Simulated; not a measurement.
# AlN: a point defect seen from the nuclei (Cr on an Al site), part 2 of 4

Aim: the field gradients and hyperfine parameters at and around a point defect: Cr on an Al site in AlN, cell charge 0. The cell is a supercell built from an entry of the Crystallography Open Database (COD; perhaps a calculated or model structure). Planned: a single point, then a relaxation, then a check of xc, then PBE+U.

DFT, PBE, plane-wave PAW, default files, scalar-relativistic, as far as a step names no other. Earlier steps stand in the parts before.

## Step 3: Ions relaxed

A COD entry behind a cell of this session may itself be a prediction, so a difference from it is no test against experiment.

The input, input.yaml:

```yaml
crystal:
  lattice:
    - [0.0, 5.907, 5.907]
    - [5.907, 0.0, 5.907]
    - [5.907, 5.907, 0.0]
  atoms:
    - { symbol: Cr, position: [0.0, 0.0, 0.0], spin: 3.0 }
    - { symbol: Al, position: [0.0, 0.0, 0.3333333333] }
    - { symbol: Al, position: [0.0, 0.0, 0.6666666667] }
    - { symbol: Al, position: [0.0, 0.3333333333, 0.0] }
    - { symbol: Al, position: [0.0, 0.3333333333, 0.3333333333] }
    - { symbol: Al, position: [0.0, 0.3333333333, 0.6666666667] }
    - { symbol: Al, position: [0.0, 0.6666666667, 0.0] }
    - { symbol: Al, position: [0.0, 0.6666666667, 0.3333333333] }
    - { symbol: Al, position: [0.0, 0.6666666667, 0.6666666667] }
    - { symbol: Al, position: [0.3333333333, 0.0, 0.0] }
    - { symbol: Al, position: [0.3333333333, 0.0, 0.3333333333] }
    - { symbol: Al, position: [0.3333333333, 0.0, 0.6666666667] }
    - { symbol: Al, position: [0.3333333333, 0.3333333333, 0.0] }
    - { symbol: Al, position: [0.3333333333, 0.3333333333, 0.3333333333] }
    - { symbol: Al, position: [0.3333333333, 0.3333333333, 0.6666666667] }
    - { symbol: Al, position: [0.3333333333, 0.6666666667, 0.0] }
    - { symbol: Al, position: [0.3333333333, 0.6666666667, 0.3333333333] }
    - { symbol: Al, position: [0.3333333333, 0.6666666667, 0.6666666667] }
    - { symbol: Al, position: [0.6666666667, 0.0, 0.0] }
    - { symbol: Al, position: [0.6666666667, 0.0, 0.3333333333] }
    - { symbol: Al, position: [0.6666666667, 0.0, 0.6666666667] }
    - { symbol: Al, position: [0.6666666667, 0.3333333333, 0.0] }
    - { symbol: Al, position: [0.6666666667, 0.3333333333, 0.3333333333] }
    - { symbol: Al, position: [0.6666666667, 0.3333333333, 0.6666666667] }
    - { symbol: Al, position: [0.6666666667, 0.6666666667, 0.0] }
    - { symbol: Al, position: [0.6666666667, 0.6666666667, 0.3333333333] }
    - { symbol: Al, position: [0.6666666667, 0.6666666667, 0.6666666667] }
    - { symbol: "N", position: [0.1666666667, 0.1666666667, 0.1666666667] }
    - { symbol: "N", position: [0.1666666667, 0.1666666667, 0.5] }
    - { symbol: "N", position: [0.1666666667, 0.1666666667, 0.8333333333] }
    - { symbol: "N", position: [0.1666666667, 0.5, 0.1666666667] }
    - { symbol: "N", position: [0.1666666667, 0.5, 0.5] }
    - { symbol: "N", position: [0.1666666667, 0.5, 0.8333333333] }
    - { symbol: "N", position: [0.1666666667, 0.8333333333, 0.1666666667] }
    - { symbol: "N", position: [0.1666666667, 0.8333333333, 0.5] }
    - { symbol: "N", position: [0.1666666667, 0.8333333333, 0.8333333333] }
    - { symbol: "N", position: [0.5, 0.1666666667, 0.1666666667] }
    - { symbol: "N", position: [0.5, 0.1666666667, 0.5] }
    - { symbol: "N", position: [0.5, 0.1666666667, 0.8333333333] }
    - { symbol: "N", position: [0.5, 0.5, 0.1666666667] }
    - { symbol: "N", position: [0.5, 0.5, 0.5] }
    - { symbol: "N", position: [0.5, 0.5, 0.8333333333] }
    - { symbol: "N", position: [0.5, 0.8333333333, 0.1666666667] }
    - { symbol: "N", position: [0.5, 0.8333333333, 0.5] }
    - { symbol: "N", position: [0.5, 0.8333333333, 0.8333333333] }
    - { symbol: "N", position: [0.8333333333, 0.1666666667, 0.1666666667] }
    - { symbol: "N", position: [0.8333333333, 0.1666666667, 0.5] }
    - { symbol: "N", position: [0.8333333333, 0.1666666667, 0.8333333333] }
    - { symbol: "N", position: [0.8333333333, 0.5, 0.1666666667] }
    - { symbol: "N", position: [0.8333333333, 0.5, 0.5] }
    - { symbol: "N", position: [0.8333333333, 0.5, 0.8333333333] }
    - { symbol: "N", position: [0.8333333333, 0.8333333333, 0.1666666667] }
    - { symbol: "N", position: [0.8333333333, 0.8333333333, 0.5] }
    - { symbol: "N", position: [0.8333333333, 0.8333333333, 0.8333333333] }
magnetization:
  spin_polarized: true
kpoints:
  mp_grid: { grid: [3, 3, 3] }
scf:
  occupations: { method: fermi_dirac, width: 0.01 }
hamiltonian:
  xc: pbe
  pseudopotentials: { kind: paw }
output:
  forces: true
  stress: true
  populations: true
  efg:
    quadrupole_moments_barn: { Cr: -0.15, Al: 0.1466, "N": 0.02044 }
    contact_densities: true
relax:
  f_tol: 0.03
  max_steps: 40
```

Command:

```bash
$ dft run input.yaml --threads 1 --pin off --max-ram 3072MiB --backend cpu --events-out ev --progress --plain --runs-dir out
```

Log:

```text
[... 1 line left out ...]
Warning: RAYON_NUM_THREADS=1 ignored (pool sized by the plan → 1); use --threads N
Engine: dft, aarch64-unknown-linux-gnu
Pseudopotentials: kind: paw
Pseudopotential: Cr, paw, valence charge 14, recommended cutoff 420 eV (normal), Cr.paw
Pseudopotential: Al, paw, valence charge 3, recommended cutoff 420 eV (normal), Al.paw
Pseudopotential: N, paw, valence charge 5, recommended cutoff 420 eV (normal), N.paw
Functional definition: PBE
  parameter kappa = 0.804
  parameter beta = 0.06672455060314922
  exchange = pbe_x(kappa = kappa, mu = beta*pi^2/3)
  correlation = pbe_c(beta = beta)
Crystal: 54 atoms, lattice volume = 412.222 Å³
Basis set: ecut = 420 eV, 7991 PW (Γ), exchange–correlation on 120×120×120 points (8 copies of the dense FFT grid, shifted against one another)
Bands: 169, of which v1, the nominal top of the filled ones, is band 114 counted from 1 (113 counted from 0)
Symmetry: 48 space group operations
Space group: Fm-3m (ITA 225), of the structure as read, at distance tolerance 7.4e-5 Å
Magnetic group: BNS 225.116 (UNI 1618), of the structure as read, at distance tolerance 7.4e-5 Å
k-points: 4 of 27
Non-local potential: Cr, projectors of the file, l = 0: 3, l = 1: 2, l = 2: 3, l = 3: 1
Non-local potential: Al, projectors of the file, l = 0: 2, l = 1: 2, l = 2: 1
Non-local potential: N, projectors of the file, l = 0: 2, l = 1: 2, l = 2: 1
PAW form: soft (Blöchl's): semilocal exchange-correlation on the pseudo side does not see the compensation charge
PAW one-centre angular grid: Cr, 590 points (default); XC on 64 Gauss nodes
PAW one-centre angular grid: Al, 110 points (default); XC on 64 Gauss nodes
PAW one-centre angular grid: N, 110 points (default); XC on 64 Gauss nodes
Initial density: superposition of atomic densities (chi_scale 0.1, normalization cell, long waves kept (reshape's long-wave potential 0.22 eV rms))
Starting moments: Σ|m| = 3 μB on 1 of 54 sites
Initial wavefunctions: pseudopotential atomic-orbital guess
Functional: x = pbe(κ = 0.804, μ = 0.2195149727645171), c = pbe(β = 0.06672455060314922)
SCF iter   1: F=—  HF=-27810.757145 eV  |F-HF|=—  |Δ(HF+E_count)|=         —  Δρ=7.31e-2 (↑7.31e-2 ↓7.21e-2)  dr2=9.24e1  dr2_m=2.81e-1  M=3.000 μB ∫|m|=3.152 μB  β_m=0.30  ethr=3.10e-3  ⟨swp⟩=11.5  Hψ=8557  notcnv=0  defer=92
Mixer restart at iter 1: flushing history
preconditioner: auto → Resta (q_TF=auto, 2.470 Å⁻¹)  ε∞=3.9  [insulator: Δε(μ)=1.955 eV  Ē_g=16.024 eV  σ=0.010 eV  W_gap=1.00  n_scr=112 (ndim 8)  ℏωp=27.1 eV  f_vac=0.000  D(μ)=0.00/eV (n_scr^D=0)  ε∞_Penn≈3.9]
spin=Collinear: Resta preconditioning applied to the charge; magnetization (m = ρ↑ − ρ↓) channel mixes plain (no charge-response kernel on spin).
SCF iter   2: F=—  HF=-27788.869142 eV  |F-HF|=—  |Δ(HF+E_count)|=    2.19e1  Δρ=3.82e-2 (↑3.82e-2 ↓3.73e-2)  dr2=2.56e1  dr2_m=1.40e-1  M=3.000 μB ∫|m|=3.173 μB  β_m=0.46  ethr=3.10e-3  ⟨swp⟩=2.5  Hψ=2452  notcnv=0  defer=401
SCF iter   3: F=—  HF=-27780.526745 eV  |F-HF|=—  |Δ(HF+E_count)|=    8.34e0  Δρ=1.34e-2 (↑1.34e-2 ↓1.33e-2)  dr2=1.51e0  dr2_m=1.40e-2  M=3.000 μB ∫|m|=3.203 μB  β_m=0.73  ethr=3.10e-3  ⟨swp⟩=2.5  Hψ=2256  notcnv=0  defer=401
SCF iter   4: F=—  HF=-27780.134983 eV  |F-HF|=—  |Δ(HF+E_count)|=   3.92e-1  Δρ=1.30e-3 (↑1.25e-3 ↓1.30e-3)  dr2=2.23e-2  dr2_m=6.16e-5  M=3.000 μB ∫|m|=3.215 μB  β_m=0.78  ethr=6.67e-4  ⟨swp⟩=2.8  Hψ=1625  notcnv=0  defer=395
SCF iter   5: F=—  HF=-27780.129419 eV  |F-HF|=—  |Δ(HF+E_count)|=         —  Δρ=7.29e-4 (↑7.29e-4 ↓3.76e-4)  dr2=1.91e-3  dr2_m=4.04e-4  M=3.000 μB ∫|m|=3.210 μB  β_m=0.78  ethr=9.83e-6  ⟨swp⟩=4.0  Hψ=2375  notcnv=0  defer=395
Mixer restart at iter 5: flushing history
SCF iter   6: F=—  HF=-27780.129209 eV  |F-HF|=—  |Δ(HF+E_count)|=   2.10e-4  Δρ=2.09e-4 (↑2.09e-4 ↓1.26e-4)  dr2=3.38e-4  dr2_m=1.37e-5  M=3.000 μB ∫|m|=3.211 μB  β_m=0.71  ethr=8.39e-7  ⟨swp⟩=2.5  Hψ=2429  notcnv=0  defer=395
[... 111 lines left out ...]
  atom  37  N  V_zz =    +0.018179   η = 0.0000   by run symmetry: allowed   C_q = +0.0090 MHz
            electrostatic potential = -522.086040 V   contact ρ = 1412.112255 e/Å³   contact ρ_s (e/Å³): all electrons +0.006294, valence +0.007000
  atom  38  N  V_zz =    -0.067079   η = 0.7529   by run symmetry: allowed   C_q = -0.0332 MHz
            electrostatic potential = -522.104344 V   contact ρ = 1412.105903 e/Å³   contact ρ_s (e/Å³): all electrons +0.011148, valence +0.013722
  atom  39  N  V_zz =    -0.067079   η = 0.7529   by run symmetry: allowed   C_q = -0.0332 MHz
            electrostatic potential = -522.104344 V   contact ρ = 1412.105903 e/Å³   contact ρ_s (e/Å³): all electrons +0.011148, valence +0.013722
  atom  40  N  V_zz =    -0.067079   η = 0.7529   by run symmetry: allowed   C_q = -0.0332 MHz
            electrostatic potential = -522.104344 V   contact ρ = 1412.105903 e/Å³   contact ρ_s (e/Å³): all electrons +0.011148, valence +0.013722
  atom  41  N  V_zz =    -0.000000   η = 0.0000   by run symmetry: forbidden   C_q = -0.0000 MHz
            electrostatic potential = -522.049024 V   contact ρ = 1412.070980 e/Å³   contact ρ_s (e/Å³): all electrons -0.001413, valence -0.001434
  atom  42  N  V_zz =    -0.067079   η = 0.7529   by run symmetry: allowed   C_q = -0.0332 MHz
            electrostatic potential = -522.104344 V   contact ρ = 1412.105903 e/Å³   contact ρ_s (e/Å³): all electrons +0.011148, valence +0.013722
  atom  43  N  V_zz =    -0.067079   η = 0.7529   by run symmetry: allowed   C_q = -0.0332 MHz
            electrostatic potential = -522.104344 V   contact ρ = 1412.105903 e/Å³   contact ρ_s (e/Å³): all electrons +0.011148, valence +0.013722
  atom  44  N  V_zz =    -0.067079   η = 0.7529   by run symmetry: allowed   C_q = -0.0332 MHz
            electrostatic potential = -522.104344 V   contact ρ = 1412.105903 e/Å³   contact ρ_s (e/Å³): all electrons +0.011148, valence +0.013722
  atom  45  N  V_zz =    +0.018179   η = 0.0000   by run symmetry: allowed   C_q = +0.0090 MHz
            electrostatic potential = -522.086040 V   contact ρ = 1412.112255 e/Å³   contact ρ_s (e/Å³): all electrons +0.006294, valence +0.007000
  atom  46  N  V_zz =    +0.789109   η = 0.0000   by run symmetry: allowed   C_q = +0.3900 MHz
            electrostatic potential = -521.934771 V   contact ρ = 1412.343243 e/Å³   contact ρ_s (e/Å³): all electrons -0.064846, valence -0.043851
  atom  47  N  V_zz =    -0.067079   η = 0.7529   by run symmetry: allowed   C_q = -0.0332 MHz
            electrostatic potential = -522.104344 V   contact ρ = 1412.105903 e/Å³   contact ρ_s (e/Å³): all electrons +0.011148, valence +0.013722
  atom  48  N  V_zz =    +0.789109   η = 0.0000   by run symmetry: allowed   C_q = +0.3900 MHz
            electrostatic potential = -521.934771 V   contact ρ = 1412.343243 e/Å³   contact ρ_s (e/Å³): all electrons -0.064846, valence -0.043851
  atom  49  N  V_zz =    -0.067079   η = 0.7529   by run symmetry: allowed   C_q = -0.0332 MHz
            electrostatic potential = -522.104344 V   contact ρ = 1412.105903 e/Å³   contact ρ_s (e/Å³): all electrons +0.011148, valence +0.013722
  atom  50  N  V_zz =    -0.067079   η = 0.7529   by run symmetry: allowed   C_q = -0.0332 MHz
            electrostatic potential = -522.104344 V   contact ρ = 1412.105903 e/Å³   contact ρ_s (e/Å³): all electrons +0.011148, valence +0.013722
  atom  51  N  V_zz =    +0.018179   η = 0.0000   by run symmetry: allowed   C_q = +0.0090 MHz
            electrostatic potential = -522.086040 V   contact ρ = 1412.112255 e/Å³   contact ρ_s (e/Å³): all electrons +0.006294, valence +0.007000
  atom  52  N  V_zz =    +0.789109   η = 0.0000   by run symmetry: allowed   C_q = +0.3900 MHz
            electrostatic potential = -521.934771 V   contact ρ = 1412.343243 e/Å³   contact ρ_s (e/Å³): all electrons -0.064846, valence -0.043851
  atom  53  N  V_zz =    +0.018179   η = 0.0000   by run symmetry: allowed   C_q = +0.0090 MHz
            electrostatic potential = -522.086040 V   contact ρ = 1412.112255 e/Å³   contact ρ_s (e/Å³): all electrons +0.006294, valence +0.007000
  atom  54  N  V_zz =    +0.018179   η = 0.0000   by run symmetry: allowed   C_q = +0.0090 MHz
            electrostatic potential = -522.086040 V   contact ρ = 1412.112255 e/Å³   contact ρ_s (e/Å³): all electrons +0.006294, valence +0.007000
--- Band table (eV; the first three rows and the last of 8) ---
[... 4 lines left out ...]
--- Relaxed structure (4 steps of the walk, 4 accepted, 0 SCFs on fresh bases) ---
  F+E_penalty+E_count = -27780.21995626 eV   max|allowed force component| = 9.428e-3 eV/Å
  atoms:
[... 54 lines left out ...]
--- Löwdin populations: 54 sites ---
  site symbol       q [e]    m [muB]
[... 54 lines left out ...]
  spilling = 0.009681 (of n_electrons = 227.000000)
```

It took 8.2 min on 1 thread of Arm Neoverse N1, shared host; peak memory 1.3 GiB.

The steps of the relaxation:

```
step  energy change (eV)  largest force component (eV/Å)
   1              0.0000                           1.002
   2             -0.0768                           0.394
   3             -0.0906                           0.038
   4             -0.0909                           0.009
```

Atom 30 and its like (N) moved farthest, 0.030 Å; the mean move was 0.004 Å.

State: gap on the mesh 2.04 eV, largest force 0.009 eV/Å, pressure 31.7 GPa, net moment 3.00 μB.

What changed since step 2 (V_zz in 10²¹ V/m²):

```
site          atoms  V_zz, PBE  V_zz, PBE relaxed  η, PBE  η, PBE relaxed  m, PBE (μB)  m, PBE relaxed (μB)
  Cr              1       0.00               0.00       –               –         2.18                 2.22
 N30  30, 34, 36, …       0.66               0.79    0.00            0.00         0.02                 0.02
 Al2     2, 3, 4, …      0.049               0.10    0.69            0.25         0.00                 0.00
 N28  28, 29, 31, …     -0.019              0.018    0.00            0.00         0.00                 0.00
Al15  15, 17, 18, …      0.061              -0.12    0.00            0.00         0.00                 0.00
 N32  32, 33, 35, …      0.064             -0.067    0.05            0.75         0.00                 0.00
 Al5    5, 9, 11, …      0.007              0.011    0.00            0.00         0.00                 0.00
 N41             41       0.00               0.00       –               –         0.00                 0.00
```

The printed gradients, by site:

```
site              atoms  distance from the defect (Å)  V_zz (10²¹ V/m²)     η      C_Q (MHz)  m (μB)  A_iso (MHz)
  Cr                  1                          0.00              0.00     –       0 (⁵³Cr)    2.22  27.2 (⁵³Cr)
 N30  30, 34, 36, 46, …                          2.00              0.79  0.00    0.390 (¹⁴N)    0.02   -1.0 (¹⁴N)
 Al2      2, 3, 4, 6, …                          2.78              0.10  0.25   0.358 (²⁷Al)    0.00   6.4 (²⁷Al)
 N28  28, 29, 31, 37, …                          3.41             0.018  0.00    0.009 (¹⁴N)    0.00    0.1 (¹⁴N)
Al15  15, 17, 18, 23, …                          3.94             -0.12  0.00  -0.417 (²⁷Al)    0.00  -1.3 (²⁷Al)
 N32  32, 33, 35, 38, …                          4.40            -0.067  0.75   -0.033 (¹⁴N)    0.00    0.2 (¹⁴N)
 Al5    5, 9, 11, 13, …                          4.82             0.011  0.00   0.040 (²⁷Al)    0.00   0.4 (²⁷Al)
 N41                 41                          5.91              0.00     –        0 (¹⁴N)    0.00    0.0 (¹⁴N)
```

Direction of the V_zz axis (Cartesian unit vector):

```
site  atom     x     y      z
 Al2     2  0.71  0.71   0.00
Al15    15  0.00  0.00   1.00
 N30    30  0.00  0.00   1.00
 N32    32  0.00  0.71  -0.71
```

The sizes of the gradients above 0.15 moved by 20 % at N30 (0.66 to 0.79).

[end of part 2 of 4]
